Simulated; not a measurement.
# SiNi2: relaxation and properties, part 2 of 3

The task, for SiNi2: relax cell and atoms and see whether it has a gap, which orbitals make up the states near it and how charge is shared.

DFT r2SCAN, scalar-relativistic, plane waves, PAW.

## Step 4: Changed: dispersion d3bj, hubbard.sites [{species: Ni, l: d, u_eff: 4.0}], hubbard.double_counting fll

input.yaml reads:

```yaml
crystal:
  lattice:
    - [4.9396053755, 0.0, 0.0]
    - [0.0, 3.6950969497, 0.0]
    - [0.0, 0.0, 7.0072469875]
  atoms:
    - { symbol: Si, position: [0.2895154919, 0.75, 0.6144370487] }
    - { symbol: Si, position: [0.7104845081, 0.25, 0.3855629513] }
    - { symbol: Si, position: [0.2104845081, 0.25, 0.1144370487] }
    - { symbol: Si, position: [0.7895154919, 0.75, 0.8855629513] }
    - { symbol: Ni, position: [0.9578826582, 0.75, 0.205554906] }
    - { symbol: Ni, position: [0.0421173418, 0.25, 0.794445094] }
    - { symbol: Ni, position: [0.5421173418, 0.25, 0.705554906] }
    - { symbol: Ni, position: [0.4578826582, 0.75, 0.294445094] }
    - { symbol: Ni, position: [0.8295966257, 0.75, 0.5600522281] }
    - { symbol: Ni, position: [0.1704033743, 0.25, 0.4399477719] }
    - { symbol: Ni, position: [0.6704033743, 0.25, 0.0600522281] }
    - { symbol: Ni, position: [0.3295966257, 0.75, 0.9399477719] }
basis:
  ecutwfc: 500
kpoints:
  mp_grid: { grid: [8, 10, 6] }
hamiltonian:
  xc: r2scan
  dispersion: d3bj
  hubbard: { sites: [{ species: Ni, l: d, u_eff: 4.0 }], double_counting: fll }
scf:
  occupations: { method: gaussian, width: 0.1 }
output:
  forces: true
  eigenvalues: true
  stress: true
```

On the command line:

```
$ dft run input.yaml --threads 4 --pin off --max-ram 10240MiB --backend cpu --events-out ev --progress --plain --runs-dir out
```

Standard output (excerpt; [...] marks lines left out):

```text
Warning: the engine holds no damping parameters fitted to this dispersion correction and functional, so the run takes those fitted to r2scan beside the three-body term, which d3bj leaves out (hamiltonian.dispersion, under Limitations)
Warning: RAYON_NUM_THREADS=4 ignored (pool sized by the plan → 4); use --threads N
Si: projections on atomic orbitals take those of the free atom [Ne] 3s2 3p2, of charge +0.00 (hamiltonian.pseudopotentials.projection_atoms); the dataset's partial waves leave at most 6.1e-8 of an orbital's norm unspanned inside its sphere
[...]
  atom   3  Si     0.01394943    -0.00000000    -0.01352046
  atom   4  Si    -0.01394943     0.00000000     0.01352046
  atom   5  Ni     0.00594585     0.00000000    -0.09149847
  atom   6  Ni    -0.00594585     0.00000000     0.09149847
  atom   7  Ni    -0.00594585    -0.00000000    -0.09149847
  atom   8  Ni     0.00594585    -0.00000000     0.09149847
[...]
--- Stress (GPa, compression-positive) ---
       -4.850251       0.000000       0.000000
        0.000000      -5.562877       0.000000
        0.000000       0.000000      -5.541448
  P = ⅓ Tr σ = -5.3182 GPa (-53.182 kbar)
--- Band table (eV; the first three rows and the last of 120) ---
[...]
Occupation matrices written to <dir>
```

Wall time 2.6 min (4 threads of AMD EPYC (Zen 3), shared host); peak memory 2.7 GiB.

```
    run     ending                                                                                              energy change  pressure (GPa)  gap (eV)  force (eV/Å)  cycles     time
 step 3  converged                                                                                                          0             0.0      0.00          0.00       -   12 min
variant  converged  +978.0 meV/atom (Hubbard term changed: no physical gain or loss) (dispersion and other settings together)            -5.3      0.00          0.09      12  2.6 min
```

Changing the dispersion term, Hubbard U and double counting of the Hubbard term moves the energy by +978.0 meV/atom, and the pressure goes from 0.0 to -5.3 GPa and the largest force goes from 0.00 to 0.09 eV/Å. The U term adds an energy of its own, so the shift says nothing about which run is better.

(Part 2 of 3 ends here.)
